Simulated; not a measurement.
## TaF3: the effect of target pressure

The system is TaF3.

```
CELL_PARAMETERS angstrom
3.90120 0.00000 0.00000
0.00000 3.90120 0.00000
0.00000 0.00000 3.90120
ATOMIC_POSITIONS crystal
Ta 0.00000 0.00000 0.00000
F 0.00000 0.00000 0.50000
F 0.00000 0.50000 0.00000
F 0.50000 0.00000 0.00000
```

Alike in all runs:

```yaml
Program: an electronic-structure code
Task: relaxation of cell and atoms
Functional: PBE
Potentials_or_basis: built-in PAW
Cutoff: "420 eV (not typed: the program's choice for these potentials)"
k_mesh: 7 × 7 × 7
Occupations: fermi-dirac, width 0.05 eV
Spin: no spin polarisation
```

Each run relaxes the cell or the atoms first.

One run gave: relaxed volume 16.21 Å³/atom. Which target pressure did it use?
A. 5 GPa
B. 30 GPa
C. 0 GPa
D. 2 GPa
E. 10 GPa

E.

| target pressure | relaxed volume (Å³/atom) |
| --- | --- |
| 0 GPa | 17.55 |
| 2 GPa | 17.23 |
| 5 GPa | 16.81 |
| 10 GPa | 16.21 |
| 20 GPa | 15.27 |
| 30 GPa | 14.55 |

Caveats: the plane-wave basis is chosen anew once the cell has moved, so the energies of steps on either side of that aren't comparable; the volume moved by over 15 % (some runs).

Run times: 6 timed runs behind this (PBE cell relaxation; inputs of 4 atoms) took 9.7 to 18 s of wall time each (median 12 s), on 2 threads of Arm Neoverse N1. Launch command: `dft run input.yaml --threads 2 --pin off --max-ram 5632MiB --backend cpu --events-out ev --progress --plain --runs-dir out`. The hosts were shared, and the program was a development build.
